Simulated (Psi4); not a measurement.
# CH2Br2 (dibromomethane): HF/3-21G

Aim: the vertical electron affinity of CH2Br2 (dibromomethane) at HF/3-21G, from 2 runs. 

Program for the calculation: Psi4 1.11.

**What was measured.**

From NIST CCCBDB, for the gas: dipole moment 1.43 D.

The runs below are set against these values where they give the same quantity.

## 1. Starting point

CH2Br2: 5 atoms, total charge 0, spin state singlet. As SMILES, `BrCBr`. The shape is that of a PBE0-D4/def2-TZVP optimisation.

Bond lengths: Br1–C2 1.922 Å, C2–Br3 1.922 Å, C2–H4 1.084 Å, C2–H5 1.084 Å. Angles: Br1–C2–Br3 113.8°, Br1–C2–H4 107.8°, Br1–C2–H5 107.8°, Br3–C2–H4 107.8°, Br3–C2–H5 107.8°, H4–C2–H5 112.1°.

## 2. A single-point energy at HF/3-21G

Input file calc.py:

```python
import psi4

psi4.set_memory(2200000000)
psi4.set_num_threads(1)
psi4.set_output_file('psi4.out', False)

mol = psi4.geometry("""
0 1
Br    -0.582370    -0.873340     1.500320
C     -0.105050     0.124070    -0.071970
Br     1.613500    -0.344140    -0.794330
H     -0.075830     1.173320     0.198040
H     -0.850250    -0.079900    -0.832070
symmetry c1
no_reorient
no_com
""")

psi4.set_options({
    'basis': '3-21G',
    'puream': True,
    'e_convergence': 1e-09,
    'd_convergence': 1e-08,
    'scf_type': 'pk',
})

E, wfn = psi4.energy("hf", return_wfn=True)
psi4.oeprop(wfn, "WIBERG_LOWDIN_INDICES", "MULLIKEN_CHARGES", "DIPOLE", title="HF")
print(f'hf energy: {E:.10f} Eh')
```

The run is started by

```console
$ python calc.py
```

psi4.out, shortened:

```text
[...]
  Running in c1 symmetry.
[...]
  Nuclear repulsion =  353.005280586444883
[...]
  Multiplicity = 1
[...]
  Nalpha       = 39
  Nbeta        = 39
[...]
    Number of basis functions: 57
[...]
   @RHF iter   1: -5158.75113260422859   -3.18704e+00   9.44896e-03 DIIS/ADIIS
[...]
   @RHF iter  10: -5158.90009326716608   -1.81899e-12   3.11168e-09 DIIS
[...]
    Orbital Energies [Eh]
    ---------------------
    Doubly Occupied:
       1A   -486.785662     2A   -486.785575     3A    -64.794059
       4A    -64.793955     5A    -57.982489     6A    -57.982412
       7A    -57.980506     8A    -57.980418     9A    -57.980351
      10A    -57.980331    11A    -11.291020    12A     -9.786872
      13A     -9.786860    14A     -7.369214    15A     -7.369204
      16A     -7.357776    17A     -7.357766    18A     -7.357582
      19A     -7.357572    20A     -3.099547    21A     -3.098481
      22A     -3.094406    23A     -3.094004    24A     -3.093778
      25A     -3.093216    26A     -3.080968    27A     -3.080967
      28A     -3.080957    29A     -3.080955    30A     -1.121083
      31A     -1.002582    32A     -0.868106    33A     -0.664690
      34A     -0.570006    35A     -0.526001    36A     -0.417885
[...]
  @RHF Final Energy: -5158.90009326716608
   => Energetics <=
    Nuclear Repulsion Energy =            353.0052805864448828
    One-Electron Energy =               -7897.0925064904431565
    Two-Electron Energy =                2385.1871326368318478
    Total Energy =                      -5158.9000932671660848
[...]
 Multipole Moments:
 ------------------------------------------------------------------------------------
     Multipole            Electronic (a.u.)      Nuclear  (a.u.)        Total (a.u.)
 ------------------------------------------------------------------------------------
 L = 1.  Multiply by 2.5417464519 to convert [e a0] to [Debye]
 Dipole X            :        -65.6531996           65.2582335           -0.3949661
 Dipole Y            :         77.5180585          -77.0516175            0.4664411
 Dipole Z            :        -44.9508453           44.6803066           -0.2705387
 Magnitude           :                                                    0.6683986
[...]
  Mulliken Charges: (a.u.)
   Center  Symbol    Alpha    Beta     Spin     Total
       1    BR    17.43041 17.43041  0.00000  0.13919
       2     C     3.46087  3.46087  0.00000 -0.92173
       3    BR    17.43037 17.43037  0.00000  0.13926
       4     H     0.33918  0.33918  0.00000  0.32164
       5     H     0.33918  0.33918  0.00000  0.32164
   Total alpha = 39.00000, Total beta = 39.00000, Total charge =  0.00000
  Wiberg Bond Indices using Orthogonal Lowdin Orbitals:
[...]
```

On the terminal:

```text
hf energy: -5158.9000932672 Eh
```

It took 1.9 s on 1 thread of Intel Xeon 6975P-C (Granite Rapids), shared host; peak memory 0.21 GiB.

## 3. The doublet anion: energy and gradient at UHF/3-21G

Input file input.in:

```
memory 2.2 GB

molecule {
  -1 2
  Br    -0.582370    -0.873340     1.500320
  C     -0.105050     0.124070    -0.071970
  Br     1.613500    -0.344140    -0.794330
  H     -0.075830     1.173320     0.198040
  H     -0.850250    -0.079900    -0.832070
  units angstrom
  symmetry c1
  no_reorient
  no_com
}

set {
  basis         3-21G
  reference     uhf
  puream        true
  e_convergence 1e-09
  d_convergence 1e-08
  scf_type      pk
  maxiter       100
}

E, wfn = gradient('hf', return_wfn=True)
oeprop(wfn, 'WIBERG_LOWDIN_INDICES', 'DIPOLE', 'MAYER_INDICES')
print_variables()
```

The run is started by

```console
$ psi4 -n 1 input.in input.out
```

input.out, shortened:

```text
[...]
  Running in c1 symmetry.
[...]
  Nuclear repulsion =  353.005280586444883
[...]
  Multiplicity = 2
[...]
  Nalpha       = 40
  Nbeta        = 39
[...]
    Number of basis functions: 57
[...]
   @UHF iter   1: -5158.65289524177842   -3.08880e+00   9.77472e-03 DIIS/ADIIS
[...]
   @UHF iter  13: -5158.81078894340862   -2.72848e-12   8.26191e-09 DIIS
[...]
   @S^2 Observed:                7.624962610E-01
[...]
  @UHF Final Energy: -5158.81078894340862
   => Energetics <=
    Nuclear Repulsion Energy =            353.0052805864448828
    One-Electron Energy =               -7917.2610911875544843
    Two-Electron Energy =                2405.4450216577010906
    Total Energy =                      -5158.8107889434086246
  UHF NO Occupations:
  HONO-2 :   38  A 1.9983361
  HONO-1 :   39  A 1.9966329
  HONO-0 :   40  A 1.0000000
  LUNO+0 :   41  A 0.0033671
  LUNO+1 :   42  A 0.0016639
[...]
  -Total Gradient:
     Atom            X                  Y                   Z
    ------   -----------------  -----------------  -----------------
       1        0.044409299776     0.054225615876    -0.099356733552
       2        0.058689298201    -0.069321578180     0.040211304720
       3       -0.105594382827     0.018052814166     0.057421432516
       4        0.002633837855     0.000765372484     0.002706049779
       5       -0.000138053165    -0.003722224252    -0.000982053412
[...]
 Multipole Moments:
 ------------------------------------------------------------------------------------
     Multipole            Electronic (a.u.)      Nuclear  (a.u.)        Total (a.u.)
 ------------------------------------------------------------------------------------
 L = 1.  Multiply by 2.5417464519 to convert [e a0] to [Debye]
 Dipole X            :        -66.4301542           65.2582335           -1.1719207
 Dipole Y            :         78.4359956          -77.0516175            1.3843782
 Dipole Z            :        -45.4834994           44.6803066           -0.8031929
 Magnitude           :                                                    1.9836884
[...]
```

Run time: 2.7 s. Hardware: 1 thread of Intel Xeon 6975P-C (Granite Rapids), shared host; peak memory 0.21 GiB.

## 4. What came out

Level: HF/3-21G.

```
                                         quantity           value
                     singlet CH2Br2: total energy  -5158.90009 Eh
                    singlet CH2Br2: dipole moment          1.70 D
                      singlet CH2Br2: HOMO energy       -10.69 eV
                      singlet CH2Br2: LUMO energy         3.37 eV
                    singlet CH2Br2: HOMO–LUMO gap        14.06 eV
                      doublet anion: total energy  -5158.81079 Eh
doublet anion: HOMO energy (highest over α and β)         1.50 eV
 doublet anion: LUMO energy (lowest over α and β)        11.03 eV
                              doublet anion: ⟨S²⟩           0.762
          doublet anion: largest force on an atom      6.252 eV/Å
vertical electron affinity (to the doublet anion)       -2.430 eV
```

**Reading.** The anion lies 2.43 eV (234 kJ/mol) above the neutral: the electron isn't bound at this level, and such a value depends on the basis. Without diffuse functions anions come out too high. Hartree–Fock misses the correlation that binds many anions. With no_com the log's rotational constants are taken about the origin, not the centre of mass, so they aren't the molecule's. At HF/3-21G: The measured dipole moment is 1.43 D (NIST CCCBDB); the computed value is 0.27 D (19 %) too high. The HOMO (doublet anion) lies at positive energy, 1.50 eV: the electron is unbound at this level or held by a compact basis; values depend on the basis.
